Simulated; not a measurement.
Debugging a projected density of states of TiO₂, space group C2/c (the Python package of the program (0.2.0)).

Contents of `tio2.xyz`:
```text
6
Lattice="2.706034 -2.706655 0.0 2.706034 2.706655 0.0 -2.633531 0.0 4.796637" Properties=species:S:1:pos:R:3 pbc="T T T"
Ti    2.04765125    1.98067600    1.19915925
Ti    0.73088575   -1.98067600    3.59747775
O    -0.62048824   -0.65627181    3.20007158
O     3.39902524    0.65627181    1.59656542
O     2.08225974   -0.65627181    3.99488392
O     0.69627726    0.65627181    0.80175308
```

Script `pdos.py`:
```python
# -*- coding: utf-8 -*-
'''Projected density of states of TiO2.'''

from dataclasses import dataclass

import dft as az
import numpy as np


@dataclass
class Settings:
    kgrid: tuple[int, ...] = (5, 5, 4)
    filling: str = 'fixed'
    extra_bands: int = 18


cfg = Settings()

cell = az.Crystal.from_extxyz('tio2.xyz')

base = cell.calculation()
base = base.functional(az.Functional.LDA)
base = base.basis(19 * az.Ha)
base = base.kpoints(*cfg.kgrid)
base = base.occupations(cfg.filling)
base = base.scf(extra_bands=cfg.extra_bands)
base = base
def show(event):
    row = event['data']
    if event['event'] == 'scf_iter' and row.get('harris_foulkes_ev') is not None:
        print(f'  iteration {row["iter"]:3d}  Harris-Foulkes {row["harris_foulkes_ev"]:.5f} eV  residual {row["dr2_ev"]:.2e}')


out = base.session().plan().execute(on_event=show)
rep = out.report

dos = out.density_of_states()
energy = np.asarray(dos.energies_ev) - dos.fermi_ev
curves = {}
for site in out.projected_density_of_states().sites:
    for shell in site.shells:
        weight = sum(np.sum(curve.g_bin_mean_per_ev, axis=0) for curve in shell.curves)
        name = f'{site.species} {shell.label}'
        curves[name] = curves.get(name, 0) + weight

print('E-EF   ' + ' '.join(f'{name:>8s}' for name in curves))
for e in np.arange(-8, 4 + 0.1, 1.0):
    print(f'{e:5.1f}  ' + ' '.join(f'{np.interp(e, energy, g):8.3f}' for g in curves.values()))
```

`python pdos.py` gives:
```text
  iteration   1  Harris-Foulkes -7130.36708 eV  residual 2.59e-01
  iteration   2  Harris-Foulkes -7130.33238 eV  residual 9.91e-02
  iteration   3  Harris-Foulkes -7130.31397 eV  residual 6.58e-03
  iteration   4  Harris-Foulkes -7130.31231 eV  residual 3.74e-04
  iteration   5  Harris-Foulkes -7130.31226 eV  residual 4.03e-05
  iteration   6  Harris-Foulkes -7130.31226 eV  residual 4.65e-06
  iteration   7  Harris-Foulkes -7130.31226 eV  residual 3.44e-07
  iteration   8  Harris-Foulkes -7130.31226 eV  residual 2.76e-09
Traceback (most recent call last):
  File "pdos.py", line 38, in <module>
    energy = np.asarray(dos.energies_ev) - dos.fermi_ev
                        ^^^^^^^^^^^^^^^
AttributeError: 'NoneType' object has no attribute 'energies_ev'
```

Find the fault and give the corrected script.

The fault: the script reads a product that it never asked for. The correction:

```diff
--- before
+++ after
@@ -26,3 +26,3 @@
 base = base.scf(extra_bands=cfg.extra_bands)
-base = base
+base = base.density_of_states(projected=True, method='smearing', broadening_width=0.15, energy_step=0.1)
 def show(event):
```

The mended script runs so:

```console
$ python pdos.py
  iteration   1  Harris-Foulkes -7130.36708 eV  residual 2.59e-01
  iteration   2  Harris-Foulkes -7130.33238 eV  residual 9.91e-02
  iteration   3  Harris-Foulkes -7130.31397 eV  residual 6.58e-03
  iteration   4  Harris-Foulkes -7130.31231 eV  residual 3.74e-04
  iteration   5  Harris-Foulkes -7130.31226 eV  residual 4.03e-05
  iteration   6  Harris-Foulkes -7130.31226 eV  residual 4.65e-06
  iteration   7  Harris-Foulkes -7130.31226 eV  residual 3.44e-07
  iteration   8  Harris-Foulkes -7130.31226 eV  residual 2.76e-09
E-EF      Ti 3S    Ti 4S    Ti 3P    Ti 3D     O 2S     O 2P
 -8.0     0.000    0.000    0.000    0.000    0.000    0.000
 -7.0     0.000    0.000    0.000    0.000    0.000    0.000
 -6.0     0.000    0.000    0.000    0.000    0.000    0.000
 -5.0     0.000    0.001    0.000    0.003    0.000    0.011
 -4.0     0.024    0.021    0.028    0.921    0.026    2.573
 -3.0     0.003    0.014    0.014    0.783    0.026    2.205
 -2.0     0.027    0.071    0.051    1.190    0.093    6.383
 -1.0     0.002    0.046    0.031    0.443    0.019    5.081
  0.0     0.000    0.001    0.001    0.034    0.001    0.887
  1.0     0.000    0.000    0.000    0.000    0.000    0.000
  2.0     0.000    0.000    0.000    0.194    0.000    0.000
  3.0     0.002    0.041    0.003    7.313    0.084    0.661
  4.0     0.000    0.019    0.003    3.818    0.018    1.464
```

What to keep in mind:
- Total energies depend on the potentials; only differences at equal settings carry meaning. A total without «per atom» is that of the cell as typed.
- Spin is left out of this run.
- Along an axis with an odd division the mesh misses the point at one half; a gap read on a finite mesh is an upper bound on this functional's gap.
- Semilocal gaps usually lie well under measured ones.
- The Fermi level of a run with fixed occupations marks the highest occupied state on its mesh, not mid-gap.
- The crystal has a gap of about 1.95 eV on the mesh; any density of states at or just above the Fermi level is the tail of the broadening.
- This cell is a computed structure, which may not be the phase found in nature.
- Curves are summed over the cell's atoms. Only shells that the potentials hold have channels, so projections don't add up to the total, least of all where a shell is missing (p of most metals); heights and places of peaks move with the mesh.
- The density of states is complete only as far up as bands were computed.
- The whole script took 5.9 s on 1 thread of Arm Neoverse V2 (shared host), peak memory 0.44 GiB.

(A comment or docstring line of the script was reworded after the run, the code is as it ran; lines on the test bed's own set-up are left out of the output.)
